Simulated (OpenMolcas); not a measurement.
# Re²⁺ among point charges: CASSCF and CASPT2 levels and susceptibility, part 2 of 2

How does a field of 6 point charges split the states of Re²⁺, and what χT follows?

OpenMolcas 26.06; ANO-RCC-VDZP, DKH2, active space 5 electrons in 5 orbitals (5d), orbitals: per spin and parity. Surroundings: 6 point charges of -1 e arranged as an octahedron (Oh), 2.45 Å from the ion.

### 7 CASPT2: IPEA 0.25, imaginary shift 0.1 (closed shells correlated: 5s 5p)

a.inp reads:

```
>>> COPY JOB001 $Project.JobIph
&CASPT2
Multistate=1 1
Frozen=14 16
IPEA=0.25
Imaginary=0.1
MaxIter=60
WThr=0.0 0.3 0.05
PrWF=0.5
NoMix
>>> COPY JOB002 $Project.JobIph
&CASPT2
Multistate=24 1 2 3 4 5 6 7 8 9 10 11 12 13 14 15 16 17 18 19 20 21 22
23 24
NoMult
Frozen=14 16
IPEA=0.25
Imaginary=0.1
MaxIter=60
WThr=0.0 0.3 0.05
PrWF=0.5
NoMix
>>> COPY JOB003 $Project.JobIph
&CASPT2
Multistate=75 1 2 3 4 5 6 7 8 9 10 11 12 13 14 15 16 17 18 19 20 21 22
23 24 25 26 27 28 29 30 31 32 33 34 35 36 37 38 39 40 41 42 43 44 45 46
47 48 49 50 51 52 53 54 55 56 57 58 59 60 61 62 63 64 65 66 67 68 69 70
71 72 73 74 75
NoMult
Frozen=14 16
IPEA=0.25
Imaginary=0.1
MaxIter=60
WThr=0.0 0.3 0.05
PrWF=0.5
NoMix
```

Command:

```bash
OMP_NUM_THREADS=1 MOLCAS_MEM=1689 MOLCAS_PROJECT=a pymolcas a.inp > a.log
```

The log of the run:

```text
Orbital specifications:
      -----------------------

      Symmetry species                           1   2
                                                ag  au
      Frozen orbitals                           14  16
      Inactive orbitals                          1   3
      Active orbitals                            5   0
      Secondary orbitals                        16  13
      Deleted orbitals                           0   0
      Number of basis functions                 36  32
Type of calculation                        SS-CASPT2
      Fock operator                              state-specific
      IPEA shift                                 0.25
      Real shift                                 0.00
      Imaginary shift                            0.10
      The input orbitals will be transformed to quasi-canonical
Reference energy:      -16678.3829015270
      E2 (Non-variational):      -0.2109986967
      Shift correction:          -0.0000926738
      E2 (Variational):          -0.2110913705
      Total energy:          -16678.5939928974
      Residual norm:              0.0000001589
      Reference weight:           0.96202
      Contributions to the CASPT2 correlation energy
      Active & Virtual Only:         -0.0341068591
      One Inactive Excited:          -0.1027796114
      Two Inactive Excited:          -0.0741122262
::    CASPT2 Root  1     Total energy: -16678.59399290
Orbital specifications:
      -----------------------

      Symmetry species                           1   2
                                                ag  au
      Frozen orbitals                           14  16
      Inactive orbitals                          1   3
      Active orbitals                            5   0
      Secondary orbitals                        16  13
      Deleted orbitals                           0   0
      Number of basis functions                 36  32
Type of calculation                        SS-CASPT2
      Fock operator                              state-specific
      IPEA shift                                 0.25
      Real shift                                 0.00
      Imaginary shift                            0.10
      The input orbitals will be transformed to quasi-canonical
Reference energy:      -16678.2942196752
      E2 (Non-variational):      -0.2188724417
      Shift correction:          -0.0002696795
      E2 (Variational):          -0.2191421213
      Total energy:          -16678.5133617965
      Residual norm:              0.0000006467
      Reference weight:           0.95617
      Contributions to the CASPT2 correlation energy
      Active & Virtual Only:         -0.0412412943
      One Inactive Excited:          -0.1012875359
      Two Inactive Excited:          -0.0763436115
Reference energy:      -16678.2942196752
      E2 (Non-variational):      -0.2193476301
      Shift correction:          -0.0002788185
      E2 (Variational):          -0.2196264486
      Total energy:          -16678.5138461238
      Residual norm:              0.0000006859
      Reference weight:           0.95587
      Contributions to the CASPT2 correlation energy
      Active & Virtual Only:         -0.0414885029
      One Inactive Excited:          -0.1014111952
      Two Inactive Excited:          -0.0764479320
::    CASPT2 Root  1     Total energy: -16678.51336180
::    CASPT2 Root  2     Total energy: -16678.51384612
::    CASPT2 Root  3     Total energy: -16678.51363453
::    CASPT2 Root  4     Total energy: -16678.50358415
::    CASPT2 Root  5     Total energy: -16678.50360178
::    CASPT2 Root  6     Total energy: -16678.50362546
::    CASPT2 Root  7     Total energy: -16678.49987260
::    CASPT2 Root  8     Total energy: -16678.50001009
::    CASPT2 Root  9     Total energy: -16678.49871448
::    CASPT2 Root 10     Total energy: -16678.48934760
::    CASPT2 Root 11     Total energy: -16678.48921755
::    CASPT2 Root 12     Total energy: -16678.48934364
::    CASPT2 Root 13     Total energy: -16678.48548529
::    CASPT2 Root 14     Total energy: -16678.48549805
::    CASPT2 Root 15     Total energy: -16678.47521474
::    CASPT2 Root 16     Total energy: -16678.47515262
::    CASPT2 Root 17     Total energy: -16678.47515909
::    CASPT2 Root 18     Total energy: -16678.44139845
::    CASPT2 Root 19     Total energy: -16678.44148282
::    CASPT2 Root 20     Total energy: -16678.44123392
::    CASPT2 Root 21     Total energy: -16678.43923424
::    CASPT2 Root 22     Total energy: -16678.43154084
::    CASPT2 Root 23     Total energy: -16678.43148388
::    CASPT2 Root 24     Total energy: -16678.43153600
Orbital specifications:
      -----------------------

      Symmetry species                           1   2
                                                ag  au
      Frozen orbitals                           14  16
      Inactive orbitals                          1   3
      Active orbitals                            5   0
      Secondary orbitals                        16  13
      Deleted orbitals                           0   0
      Number of basis functions                 36  32
Type of calculation                        SS-CASPT2
      Fock operator                              state-specific
      IPEA shift                                 0.25
      Real shift                                 0.00
      Imaginary shift                            0.10
      The input orbitals will be transformed to quasi-canonical
Reference energy:      -16678.2581786330
      E2 (Non-variational):      -0.2188905894
      Shift correction:          -0.0001223785
      E2 (Variational):          -0.2190129679
      Total energy:          -16678.4771916009
      Residual norm:              0.0000005722
      Reference weight:           0.95876
      Contributions to the CASPT2 correlation energy
      Active & Virtual Only:         -0.0416073421
      One Inactive Excited:          -0.1015917275
      Two Inactive Excited:          -0.0756915198
Reference energy:      -16678.2581786330
      E2 (Non-variational):      -0.2188972771
      Shift correction:          -0.0001220823
      E2 (Variational):          -0.2190193594
      Total energy:          -16678.4771979924
      Residual norm:              0.0000005708
      Reference weight:           0.95876
      Contributions to the CASPT2 correlation energy
      Active & Virtual Only:         -0.0416111902
      One Inactive Excited:          -0.1015929254
      Two Inactive Excited:          -0.0756931614
::    CASPT2 Root  1     Total energy: -16678.47719160
::    CASPT2 Root  2     Total energy: -16678.47719799
::    CASPT2 Root  3     Total energy: -16678.47735940
::    CASPT2 Root  4     Total energy: -16678.46804574
::    CASPT2 Root  5     Total energy: -16678.46536481
::    CASPT2 Root  6     Total energy: -16678.46536366
::    CASPT2 Root  7     Total energy: -16678.46485308
::    CASPT2 Root  8     Total energy: -16678.46330274
::    CASPT2 Root  9     Total energy: -16678.46332728
::    CASPT2 Root 10     Total energy: -16678.46342467
::    CASPT2 Root 11     Total energy: -16678.45922877
::    CASPT2 Root 12     Total energy: -16678.45923596
::    CASPT2 Root 13     Total energy: -16678.45406779
::    CASPT2 Root 14     Total energy: -16678.45316328
::    CASPT2 Root 15     Total energy: -16678.45310820
::    CASPT2 Root 16     Total energy: -16678.45312837
::    CASPT2 Root 17     Total energy: -16678.45380417
::    CASPT2 Root 18     Total energy: -16678.45404063
::    CASPT2 Root 19     Total energy: -16678.44674232
::    CASPT2 Root 20     Total energy: -16678.44684420
::    CASPT2 Root 21     Total energy: -16678.44684503
::    CASPT2 Root 22     Total energy: -16678.43867323
::    CASPT2 Root 23     Total energy: -16678.43893367
::    CASPT2 Root 24     Total energy: -16678.43892672
::    CASPT2 Root 25     Total energy: -16678.43308081
::    CASPT2 Root 26     Total energy: -16678.43125381
::    CASPT2 Root 27     Total energy: -16678.43126532
::    CASPT2 Root 28     Total energy: -16678.43130163
::    CASPT2 Root 29     Total energy: -16678.43119304
::    CASPT2 Root 30     Total energy: -16678.43129472
```

This run took 12 s in all on 1 thread of Arm Neoverse V1, shared host.

SS-CASPT2: lowest energy less the reference's lowest, -0.2111 hartree; reference weights 0.940 to 0.962.

States without spin-orbit coupling:

| state | degeneracy | E (cm-1) | free-ion L (%) |
| --- | --- | --- | --- |
| 6A1 | 1 | 0 | S (100) |
| 4T1 | 3 | 17641 | G (71) |
| 4T2 | 3 | 19838 | G (95) |
| 4E | 2 | 20642 | G (100) |
| 4A1 | 1 | 20911 | G (100) |
| 4T2 | 3 | 22977 | D (91) |
| 4E | 2 | 23813 | D (100) |
| 2T2 | 3 | 25622 | I (54) |
| 4T1 | 3 | 26077 | P (71) |
| 2A2 | 1 | 27642 | I (75) |
| 2T1 | 3 | 28268 | I (80) |
| 2T2 | 3 | 28672 | I (79) |
| 2E | 2 | 29577 | I (89) |
| 2A1 | 1 | 30710 | I (100) |
| 2E | 2 | 30742 | D (69) |
| 2T2 | 3 | 30915 | D (41) |
| 2T1 | 3 | 32303 | F (59) |
| 4T1 | 3 | 33496 | F (97) |
| 4A2 | 1 | 33966 | F (100) |
| 2T2 | 3 | 34051 | G (40) |
| 2A2 | 1 | 35316 | F (76) |
| 4T2 | 3 | 35659 | F (89) |
| 2T1 | 3 | 35713 | H (74) |
| 2E | 2 | 35719 | G (66) |

With spin-orbit coupling:

```
E (cm-1)  Degeneracy  Label  2S+1               g
       0           2     Γ7     6  3.26 3.26 3.26
      33           4     Γ8     6                
   14040           2     Γ7     4  2.14 2.14 2.14
   16100           4     Γ8     4                
   17530           4     Γ8     4                
   18380           2     Γ6     4  1.07 1.07 1.07
   18570           2     Γ7     4  2.31 2.31 2.31
   19040           4     Γ8     4                
   19990           4     Γ8     4                
   20350           2     Γ6     4  3.18 3.18 3.18
   20420           2     Γ7     4  2.90 2.90 2.90
   20650           4     Γ8     4                
   20870           2     Γ6     4  0.87 0.87 0.87
   21450           4     Γ8     4                
   21520           4     Γ8     4                
   22160           4     Γ8     4                
   22600           2     Γ7     4  2.02 2.02 2.02
   23300           2     Γ6     4  2.89 2.89 2.89
   24120           4     Γ8     4                
   24410           2     Γ6     4  0.93 0.93 0.93
   25090           2     Γ7     4  3.55 3.55 3.55
   25970           2     Γ7     2  2.68 2.68 2.68
   26870           4     Γ8     4                
   27290           4     Γ8     2
```

Powder χT (cm³ K/mol): 1.26 at 2 K, 1.66 at 5 K, 2.32 at 10 K, 3.29 at 20 K, 4.02 at 50 K, 4.16 at 100 K, 4.18 at 150 K, 4.19 at 200 K, 4.19 at 250 K, 4.20 at 300 K.

A ligand-field fit to the states below 45000 cm-1 gives 10Dq = 4439 cm-1, B = 590 cm-1 and C = 2896 cm-1 (C/B = 4.91), with a deviation of 562 cm-1.

### 8 The methods side by side

A. CASSCF
B. SS-CASPT2, IPEA 0.25, imaginary shift 0.1 (closed shells correlated: 5s 5p)

| method | ground state | first gap with spin-orbit (cm-1) | χT at 300 K |
| --- | --- | --- | --- |
| A | 6A1 | 25.1 | 4.23 |
| B | 6A1 | 33.5 | 4.20 |

### 9 Summary of results

What follows sums up all 2 parts.

```
                 quantity                                                                        value
                   method  SS-CASPT2, IPEA 0.25, imaginary shift 0.1 (closed shells correlated: 5s 5p)
   spin-free ground state                                              6A1, 1-fold in its orbital part
             lowest level                                              2-fold Γ7, g = 3.26, 3.26, 3.26
               next level                                                                    33.5 cm⁻¹
              χT at 300 K                                                               4.20 cm³ K/mol
effective moment at 300 K                                                                      5.79 μB
```

Cost by method:

| method | time of its own steps | time with the reference |
| --- | --- | --- |
| A. CASSCF | 29 s | 29 s |
| B. SS-CASPT2, IPEA 0.25, imaginary shift 0.1, +5s 5p | 12 s | 41 s |

Times are of one thread on a shared host.

What this shows: The spin-free ground state (6A1) comes to 100 % from free-ion S terms and keeps the highest spin of the shell. χT at 300 K is 4.20, against 4.39 cm³ K/mol for the spin alone, as a half-filled shell (L = 0) has no orbital moment. An active space of the d shell alone favours high spin; real ions in strong fields can be low spin. A ligand-field fit to the states below 45000 cm-1 gives 10Dq = 4439 cm-1, B = 590 cm-1 and C = 2896 cm-1 (C/B = 4.91), with a deviation of 562 cm-1. CASPT2 does not keep the components of a term degenerate, and the means are used. The field of point charges can differ much from that of real complexes. With metal d orbitals alone active, the gaps between spin states are rough; where two lie within a few thousand cm-1, their order is open. Point charges carry no covalency, so the field is a model and not that of real ligands.
